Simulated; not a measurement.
# CH₅BrO₂Si: a spread of methods and bases, part 2 of 2

Gaussian basis; the settings change from run to run. The steps go on from the part before.

## Step 9: PBE0-DH/cc-pVTZ

This run has atoms shaken by 0.15 Å, a point charge of -1.00 e beside it.

File in.yaml:

```yaml
crystal:
  periodic: [false, false, false]
  atoms:
    - {symbol: O, position_ang: [-1.540497, -0.952611, 0.609812]}
    - {symbol: Si, position_ang: [-0.322765, -0.681027, -0.644278]}
    - {symbol: C, position_ang: [1.078716, 0.279553, -0.315564]}
    - {symbol: O, position_ang: [1.438754, 0.133938, 0.950390]}
    - {symbol: Br, position_ang: [-0.252061, 2.429011, -0.121951]}
    - {symbol: H, position_ang: [-1.871745, 0.091919, 0.983956]}
    - {symbol: H, position_ang: [0.092401, -1.754089, -0.317492]}
    - {symbol: H, position_ang: [-1.309249, -0.005579, -1.613727]}
    - {symbol: H, position_ang: [1.723964, 0.856875, -1.189313]}
    - {symbol: H, position_ang: [0.776855, -0.309961, 1.540165]}
basis:
  gaussian: {orbitals: cc-pVTZ, point_charges: [{charge: -1.00, position_ang: [5.336, -0.242, 0.421]}]}
hamiltonian: {xc: {name: PBE0-DH}}
```

On the command line:

```console
> dft run in.yaml --threads 4 --pin off --events-out ev --progress --plain --max-ram 10444MiB
```

Standard output:

```text
Functional definition: PBE0-DH
  name "PBE0-DH"
  cite "Brémond & Adamo, J. Chem. Phys. 135, 024106 (2011) doi:10.1063/1.3604569"
  cite "Perdew, Burke & Ernzerhof, Phys. Rev. Lett. 77, 3865 (1996) doi:10.1103/PhysRevLett.77.3865"
  parameter a = 1/2
  parameter c = 1/8
  exchange = (1 - a)*pbe_x + a*exact_x
  correlation = (1 - c)*pbe_c + c*(mp2_os + mp2_ss)
1405 factors; integrals over basis functions are off by at most 1.3e-3 eV
mean field evaluation 1: about -83107.8878 eV, gradient 5.0e1 eV
mean field evaluation 2: about -83108.0354 eV, gradient 5.0e1 eV
mean field evaluation 4: about -83112.3967 eV, gradient 6.4e0 eV
mean field evaluation 8: about -83112.4823 eV, gradient 7.0e-1 eV
mean field evaluation 16: about -83112.4833 eV, gradient 6.4e-4 eV
mean field -83112.48332923 eV, -3054.3274266847 hartree, gradient 4.3e-6 eV, S^2 0.000000; 0 other end points of the search recorded, 0 dependent functions left out
17 core orbitals not correlated: weight in the atoms' cores, before any rotation towards them, 1.000 or more for the frozen orbitals, at most 0.000 for the correlated occupied ones
reference -83112.48334857 eV, -3054.3274273955 hartree; 21, 21 occupied and 199, 199 virtual orbitals, 1405 factors
second order -34.34697873 eV of doubles, -0.00000000 eV of singles
Total energy: -83116.77672092 eV, -3054.4852059189 hartree
```

Wall time 6 s (4 threads of Arm Neoverse V2, shared host); peak memory 0.67 GiB.

## Step 10: PBEsol/aug-cc-pVTZ

Options: atoms shaken by 0.03 Å, D3(BJ) dispersion, high accuracy.

File in.yaml:

```yaml
crystal:
  periodic: [false, false, false]
  atoms:
    - {symbol: O, position_ang: [-1.418565, -0.885577, 0.782375]}
    - {symbol: Si, position_ang: [-0.429907, -0.738726, -0.613369]}
    - {symbol: C, position_ang: [0.908139, 0.592595, -0.185248]}
    - {symbol: O, position_ang: [1.640762, 0.273263, 0.915533]}
    - {symbol: Br, position_ang: [-0.221902, 2.254909, 0.182392]}
    - {symbol: H, position_ang: [-1.865861, -0.083259, 1.054776]}
    - {symbol: H, position_ang: [0.125469, -1.966198, -0.852930]}
    - {symbol: H, position_ang: [-1.230521, -0.220974, -1.788589]}
    - {symbol: H, position_ang: [1.507592, 0.903639, -1.003516]}
    - {symbol: H, position_ang: [1.058491, -0.169990, 1.574922]}
basis:
  gaussian: {orbitals: aug-cc-pVTZ}
hamiltonian: {xc: {name: PBEsol}, dispersion: d3bj}
accuracy: high
output: {forces: true}
```

Same command.

Standard output:

```text
Functional definition: PBEsol
  name "PBEsol"
  cite "Perdew et al., Phys. Rev. Lett. 100, 136406 (2008) doi:10.1103/PhysRevLett.100.136406"
  cite "Perdew, Burke & Ernzerhof, Phys. Rev. Lett. 77, 3865 (1996) doi:10.1103/PhysRevLett.77.3865"
  parent pbesol
  exchange = pbesol_x
  correlation = pbesol_c
5540 factors; integrals over basis functions are off by at most 4.6e-9 eV
mean field evaluation 1: about -83028.3242 eV, gradient 8.7e1 eV
mean field evaluation 2: about -82949.2909 eV, gradient 2.1e2 eV
mean field evaluation 4: about -83041.0912 eV, gradient 2.7e1 eV
mean field evaluation 8: about -83042.5447 eV, gradient 8.8e-1 eV
mean field evaluation 16: about -83042.5438 eV, gradient 2.7e-4 eV
mean field -83042.54377290 eV, -3051.7571953962 hartree, gradient 1.4e-8 eV, S^2 0.000000; 0 other end points of the search recorded, 0 dependent functions left out
the calculation of the forces begins
reference -83042.54378013 eV, -3051.7571956619 hartree; 38, 38 occupied and 324, 324 virtual orbitals, 5540 factors
Total energy: -83042.64599434 eV, -3051.7609519650 hartree
Atom 0 at    -1.418565    -0.885577     0.782375 Å, force     1.260133    -0.876575    -1.026949 eV/Å
Atom 1 at    -0.429907    -0.738726    -0.613369 Å, force    -2.124254     3.349215     1.156233 eV/Å
Atom 2 at     0.908139     0.592595    -0.185248 Å, force    -1.722269    -0.859438     0.778056 eV/Å
Atom 3 at     1.640762     0.273263     0.915533 Å, force     0.432021    -0.193776     0.408015 eV/Å
Atom 4 at    -0.221902     2.254909     0.182392 Å, force    -0.060876     0.006228    -0.106104 eV/Å
Atom 5 at    -1.865861    -0.083259     1.054776 Å, force    -0.267113     0.743172     0.063442 eV/Å
Atom 6 at     0.125469    -1.966198    -0.852930 Å, force     1.159175    -2.618948    -0.352157 eV/Å
Atom 7 at    -1.230521    -0.220974    -1.788589 Å, force     0.166614    -0.154527     0.103783 eV/Å
Atom 8 at     1.507592     0.903639    -1.003516 Å, force     1.016098     0.434882    -0.800190 eV/Å
Atom 9 at     1.058491    -0.169990     1.574922 Å, force     0.140471     0.169768    -0.224129 eV/Å
Dipole moment:     0.034136    -0.237033    -0.106183 e Å
```

It took 74 s on 4 threads of Arm Neoverse V2, shared host; peak memory 4.4 GiB.

Largest force 4.131 eV/Å, dipole 1.26 D.

## Step 11: All runs side by side

```csv
level,charge,multiplicity,geometry,functions,energy (eV),time
RPA/ANO-RCC-VTZP,-1,2,shaken,237,-83981.720,3.8 min
MP2/aug-pcseg-2,0,1,shaken,362,-83076.179,78 s
PBE/x2c-TZVPPall,0,1,relaxed,253,-84014.928,3.1 s
rPW86-PBE/aug-pcseg-2,0,1,shaken,362,-83182.863,16 s
B3LYP/aug-cc-pVTZ,0,1,shaken,362,-83140.391,5.5 s
wB97/def2-mTZVP,1,2,relaxed,140,-83132.079,32 s
LC-wPBE/cc-pVTZ-DK,0,1,relaxed,237,-84020.157,2.8 s
PBE0-DH/cc-pVTZ,0,1,"shaken, point charge",237,-83116.777,6 s
PBEsol/aug-cc-pVTZ,0,1,shaken,362,-83042.646,74 s
```

## Step 12: Summary of results

What follows sums up all 2 parts.

| quantity | value |
| --- | --- |
| runs | 9 |
| quickest | LC-wPBE/cc-pVTZ-DK, 2.8 s |
| slowest | RPA/ANO-RCC-VTZP, 3.8 min |
| spread of total energies, same state and geometry | 5.2 eV |

In words: Run time spans a factor of 81, from LC-wPBE/cc-pVTZ-DK to RPA/ANO-RCC-VTZP. The jobs differ in tasks and options as well as level. At the PBE0-D4/def2-TZVP geometry and in the same state, the sound runs without point charges leave forces up to 0.65 eV/Å (PBE/x2c-TZVPPall), against 4.1 eV/Å where the atoms were moved.
